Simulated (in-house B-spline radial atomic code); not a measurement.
# Er²⁶⁺: excited configurations

How much energy does it take to promote electrons of Er²⁶⁺ to other shells? Each configuration is solved by itself and compared with the reference.

Method: Dirac-Hartree-Fock, average of configuration, Fermi nucleus, basis-set limit. Code: in-house B-spline radial atomic code version 1.

### Step 1. The system

| Quantity | Value |
| --- | --- |
| element | erbium (Z = 68) |
| charge | +26 |
| electrons | 42 |
| configuration | [Kr] 4d6 |
| Hamiltonian | Dirac-Coulomb |
| nucleus | Fermi, rms radius 5.252 fm |

Outer shells as boxes (Hund's rule):

[Kr] 4d6
```
[Kr] core
4d [↑↓][↑ ][↑ ][↑ ][↑ ]
```

The boxes draw the filling by Hund's rule, which heavy ions in jj coupling don't follow; these runs average over all states of the configuration.

Settings of the run:

```ini
Z = 68
electrons = 42.0
configuration = [Kr] 4d6
hamiltonian = dirac
method = hf
spin_polarised = False
nucleus = fermi
rms_radius = 5.2516
mass_number = 166
atomic_mass = 165.930301067
speed_of_light = 137.035999084
```

This reference run was done before. Its total energy is -12782.412869 hartree, and its levels are (the highest eight at most):

```
orbital  occupation  energy (eV)  <r> (bohr)
  3p3/2           4     -2709.24      0.2261
  3d3/2           4     -2349.10      0.1996
  3d5/2           6     -2306.25      0.2037
  4s1/2           2     -1249.36      0.4751
  4p1/2           2     -1156.36      0.4771
  4p3/2           4     -1101.97      0.4985
  4d3/2         2.4      -956.16      0.4978
  4d5/2         3.6      -945.14      0.5043
```

### Step 2. Run with [Ar] 3d9 4s2 4p6 4d6 6f1

The settings differ from step 1 so:

```diff
@@ -2,3 +2,3 @@
 electrons = 42.0
-configuration = [Kr] 4d6
+configuration = [Ar] 3d9 4s2 4p6 4d6 6f1
 hamiltonian = dirac
```

Results of the run (chosen fields of its result record, rounded):

```text
{
  "status": "converged",
  "iterations": 8,
  "energy [hartree]": {"total": -12708.8682165, "kinetic": 14064.8682649, "nuclear": -29991.9352295, "coulomb": 3450.1645045, "exact_exchange": -231.965756461},
  "breit [hartree]": {"gaunt": 14.15479, "retardation": -1.487605, "frequency_dependence": -0.2176752},
  "qed [hartree]": {"self_energy": 10.18103, "uehling": -1.744411, "wichmann_kroll": 0.06076264},
  "recoil [hartree]": 0.02727476,
  "total_with_corrections [hartree]": -12687.8940479,
  "orbitals [hartree, bohr; first row names the columns]": [
    ["name", "occ", "eps", "<r>"],
    ["1s1/2", 2.0, -2160.8555, 0.020369],
    ["2s1/2", 2.0, -397.31142, 0.085778],
    ["2p1/2", 2.0, -379.30901, 0.07151],
    ["2p3/2", 4.0, -345.52222, 0.078725],
    ["3s1/2", 2.0, -117.28122, 0.22203],
    ["3p1/2", 2.0, -109.44761, 0.21189],
    ["3p3/2", 4.0, -102.05514, 0.22478],
    ["3d3/2", 3.6, -89.179761, 0.19771],
    ["3d5/2", 5.4, -87.578941, 0.20169],
    ["4s1/2", 2.0, -47.267207, 0.46959],
    ["4p1/2", 2.0, -43.849139, 0.47077],
    ["4p3/2", 4.0, -41.784633, 0.49171],
    ["4d3/2", 2.4, -36.442355, 0.48909],
    ["4d5/2", 3.6, -36.019664, 0.49549],
    ["6f5/2", 0.42857, -11.484599, 1.5426],
    ["6f7/2", 0.57143, -11.465116, 1.5457]
  ],
  "sum_r [bohr^k]": {"-1": 441.0753, "1": 12.58752, "2": 7.393843},
  "energy_minus_base [hartree]": 73.5446528,
  "energy_minus_base_with_corrections [hartree]": 73.4797218
}
```

Wall time 0.85 s (1 thread, shared host).

energy_minus_base is the energy less that of the reference run.

### Step 3. Run with [Kr] 4d5 8g1

The settings differ from step 2 so:

```diff
@@ -2,3 +2,3 @@
 electrons = 42.0
-configuration = [Ar] 3d9 4s2 4p6 4d6 6f1
+configuration = [Kr] 4d5 8g1
 hamiltonian = dirac
```

Results of the run:

```text
{
  "status": "converged",
  "iterations": 8,
  "energy [hartree]": {"total": -12753.424027, "kinetic": 14108.3745702, "nuclear": -30118.0019481, "coulomb": 3493.01849277, "exact_exchange": -236.815141868},
  "breit [hartree]": {"gaunt": 14.21638, "retardation": -1.493428, "frequency_dependence": -0.2173523},
  "qed [hartree]": {"self_energy": 10.17573, "uehling": -1.743632, "wichmann_kroll": 0.06073543},
  "recoil [hartree]": 0.02726926,
  "total_with_corrections [hartree]": -12732.3983173,
  "orbitals [hartree, bohr; first row names the columns]": [
    ["name", "occ", "eps", "<r>"],
    ["1s1/2", 2.0, -2158.9475, 0.020368],
    ["2s1/2", 2.0, -395.46488, 0.085817],
    ["2p1/2", 2.0, -377.43748, 0.071547],
    ["2p3/2", 4.0, -343.67052, 0.078775],
    ["3s1/2", 2.0, -116.3195, 0.22288],
    ["3p1/2", 2.0, -108.46276, 0.21283],
    ["3p3/2", 4.0, -101.14411, 0.22584],
    ["3d3/2", 4.0, -87.934369, 0.19936],
    ["3d5/2", 6.0, -86.354966, 0.20341],
    ["4s1/2", 2.0, -47.137139, 0.47261],
    ["4p1/2", 2.0, -43.695751, 0.47427],
    ["4p3/2", 4.0, -41.668406, 0.49533],
    ["4d3/2", 2.0, -36.373492, 0.49336],
    ["4d5/2", 3.0, -35.961242, 0.49975],
    ["8g7/2", 0.44444, -5.8617219, 3.0726],
    ["8g9/2", 0.55556, -5.859414, 3.0742]
  ],
  "sum_r [bohr^k]": {"-1": 442.9292, "1": 13.89774, "2": 15.22989},
  "energy_minus_base [hartree]": 28.9888423,
  "energy_minus_base_with_corrections [hartree]": 28.9754523
}
```

Wall time 1 s (1 thread, shared host).

### Step 4. Configuration [Ar] 3d10 4s2 4p5 4d6 7f1

The settings differ from step 3 so:

```diff
@@ -2,3 +2,3 @@
 electrons = 42.0
-configuration = [Kr] 4d5 8g1
+configuration = [Ar] 3d10 4s2 4p5 4d6 7f1
 hamiltonian = dirac
```

Results of the run:

```text
{
  "status": "converged",
  "iterations": 8,
  "energy [hartree]": {"total": -12749.5308435, "kinetic": 14102.0768175, "nuclear": -30113.3824985, "coulomb": 3497.31259719, "exact_exchange": -235.537759714},
  "breit [hartree]": {"gaunt": 14.1859, "retardation": -1.489092, "frequency_dependence": -0.2158927},
  "qed [hartree]": {"self_energy": 10.17235, "uehling": -1.743488, "wichmann_kroll": 0.0607288},
  "recoil [hartree]": 0.02724745,
  "total_with_corrections [hartree]": -12728.5330874,
  "orbitals [hartree, bohr; first row names the columns]": [
    ["name", "occ", "eps", "<r>"],
    ["1s1/2", 2.0, -2158.9566, 0.020368],
    ["2s1/2", 2.0, -395.32487, 0.085813],
    ["2p1/2", 2.0, -377.31015, 0.071547],
    ["2p3/2", 4.0, -343.53446, 0.078777],
    ["3s1/2", 2.0, -116.16936, 0.22292],
    ["3p1/2", 2.0, -108.30072, 0.21313],
    ["3p3/2", 4.0, -100.98568, 0.2262],
    ["3d3/2", 4.0, -87.798002, 0.19938],
    ["3d5/2", 6.0, -86.21935, 0.20343],
    ["4s1/2", 2.0, -46.904648, 0.47278],
    ["4p1/2", 1.6667, -43.611998, 0.47406],
    ["4p3/2", 3.3333, -41.590122, 0.49504],
    ["4d3/2", 2.4, -36.193558, 0.49365],
    ["4d5/2", 3.6, -35.782117, 0.5],
    ["7f5/2", 0.42857, -8.2406742, 2.2362],
    ["7f7/2", 0.57143, -8.229072, 2.2398]
  ],
  "sum_r [bohr^k]": {"-1": 442.8613, "1": 13.07439, "2": 10.20373},
  "energy_minus_base [hartree]": 32.8820257,
  "energy_minus_base_with_corrections [hartree]": 32.8406823
}
```

It took 0.94 s on 1 thread, shared host.

### Step 5. [Ar] 3d10 4s2 4p5 4d6 6f1

The settings differ from step 4 so:

```diff
@@ -2,3 +2,3 @@
 electrons = 42.0
-configuration = [Ar] 3d10 4s2 4p5 4d6 7f1
+configuration = [Ar] 3d10 4s2 4p5 4d6 6f1
 hamiltonian = dirac
```

Results of the run:

```text
{
  "status": "converged",
  "iterations": 8,
  "energy [hartree]": {"total": -12752.710377, "kinetic": 14105.226761, "nuclear": -30128.7648164, "coulomb": 3506.40825628, "exact_exchange": -235.580577833},
  "breit [hartree]": {"gaunt": 14.18607, "retardation": -1.489192, "frequency_dependence": -0.2158806},
  "qed [hartree]": {"self_energy": 10.17223, "uehling": -1.743474, "wichmann_kroll": 0.0607283},
  "recoil [hartree]": 0.02725095,
  "total_with_corrections [hartree]": -12731.7126404,
  "orbitals [hartree, bohr; first row names the columns]": [
    ["name", "occ", "eps", "<r>"],
    ["1s1/2", 2.0, -2158.7294, 0.020368],
    ["2s1/2", 2.0, -395.09436, 0.085812],
    ["2p1/2", 2.0, -377.08028, 0.071547],
    ["2p3/2", 4.0, -343.30425, 0.078777],
    ["3s1/2", 2.0, -115.94136, 0.22293],
    ["3p1/2", 2.0, -108.07251, 0.21314],
    ["3p3/2", 4.0, -100.75839, 0.22622],
    ["3d3/2", 4.0, -87.569674, 0.19939],
    ["3d5/2", 6.0, -85.991199, 0.20345],
    ["4s1/2", 2.0, -46.698743, 0.47294],
    ["4p1/2", 1.6667, -43.406364, 0.47425],
    ["4p3/2", 3.3333, -41.386454, 0.49526],
    ["4d3/2", 2.4, -35.989849, 0.49394],
    ["4d5/2", 3.6, -35.578957, 0.5003],
    ["6f5/2", 0.42857, -11.425048, 1.5511],
    ["6f7/2", 0.57143, -11.406234, 1.5541]
  ],
  "sum_r [bohr^k]": {"-1": 443.0875, "1": 12.39235, "2": 7.280052},
  "energy_minus_base [hartree]": 29.7024923,
  "energy_minus_base_with_corrections [hartree]": 29.6611292
}
```

It took 0.85 s on 1 thread, shared host.

### Step 6. Run with [Ar] 3d10 4s2 4p5 4d6 7p1

The settings differ from step 5 so:

```diff
@@ -2,3 +2,3 @@
 electrons = 42.0
-configuration = [Ar] 3d10 4s2 4p5 4d6 6f1
+configuration = [Ar] 3d10 4s2 4p5 4d6 7p1
 hamiltonian = dirac
```

Results of the run:

```text
{
  "status": "converged",
  "iterations": 8,
  "energy [hartree]": {"total": -12751.1025164, "kinetic": 14103.957054, "nuclear": -30118.1589142, "coulomb": 3498.65642199, "exact_exchange": -235.557078193},
  "breit [hartree]": {"gaunt": 14.19111, "retardation": -1.489881, "frequency_dependence": -0.2160511},
  "qed [hartree]": {"self_energy": 10.17271, "uehling": -1.743496, "wichmann_kroll": 0.06072927},
  "recoil [hartree]": 0.02725192,
  "total_with_corrections [hartree]": -12730.1001478,
  "orbitals [hartree, bohr; first row names the columns]": [
    ["name", "occ", "eps", "<r>"],
    ["1s1/2", 2.0, -2158.8923, 0.020368],
    ["2s1/2", 2.0, -395.28399, 0.085815],
    ["2p1/2", 2.0, -377.2658, 0.071549],
    ["2p3/2", 4.0, -343.49225, 0.078779],
    ["3s1/2", 2.0, -116.14408, 0.22292],
    ["3p1/2", 2.0, -108.2754, 0.21313],
    ["3p3/2", 4.0, -100.96051, 0.2262],
    ["3d3/2", 4.0, -87.770142, 0.19938],
    ["3d5/2", 6.0, -86.191713, 0.20344],
    ["4s1/2", 2.0, -46.876474, 0.47273],
    ["4p1/2", 1.6667, -43.584294, 0.47399],
    ["4p3/2", 3.3333, -41.561894, 0.49496],
    ["4d3/2", 2.4, -36.163498, 0.49359],
    ["4d5/2", 3.6, -35.751971, 0.49994],
    ["7p1/2", 0.33333, -9.9455919, 2.0116],
    ["7p3/2", 0.66667, -9.7356146, 2.0556]
  ],
  "sum_r [bohr^k]": {"-1": 442.9315, "1": 12.8763, "2": 9.182684},
  "energy_minus_base [hartree]": 31.3103529,
  "energy_minus_base_with_corrections [hartree]": 31.2736218
}
```

Wall time 0.77 s (1 thread, shared host).

### Step 7. Energies above the reference

| net move | configuration | energy above the reference (eV) | with Breit, QED, recoil (eV) | largest <r> (bohr) |
| --- | --- | --- | --- | --- |
| 4d → 8g | [Kr] 4d5 8g1 | 788.83 | 788.46 | 3.07 |
| 4p → 6f | [Ar] 3d10 4s2 4p5 4d6 6f1 | 808.25 | 807.12 | 1.55 |
| 4p → 7p | [Ar] 3d10 4s2 4p5 4d6 7p1 | 852.00 | 851.00 | 2.06 |
| 4p → 7f | [Ar] 3d10 4s2 4p5 4d6 7f1 | 894.77 | 893.64 | 2.24 |
| 3d → 6f | [Ar] 3d9 4s2 4p6 4d6 6f1 | 2001.25 | 1999.49 | 1.55 |

Quantum defects of the promoted electron, δ = n − ζ/√(−2ε) with ζ = 27 and ε its orbital energy in hartree:

| promotion | δ |
| --- | --- |
| 4d → 8g | 0.114 |
| 4p → 6f | 0.349 |
| 4p → 7p | 0.903 |
| 4p → 7f | 0.347 |
| 3d → 6f | 0.364 |

What this shows: The energies run from 788.83 eV (4d → 8g) to 2001.25 eV (3d → 6f). Koopmans' estimate of the ionisation threshold is 945.14 eV; 1 configuration exceeds it by over 2 % and could autoionise. Two partly filled shells share a symmetry and can mix in the average, which may lower the energy, for: 4p → 7p; 3d → 6f. These are averages over configurations, without correlation, not spectroscopic levels.
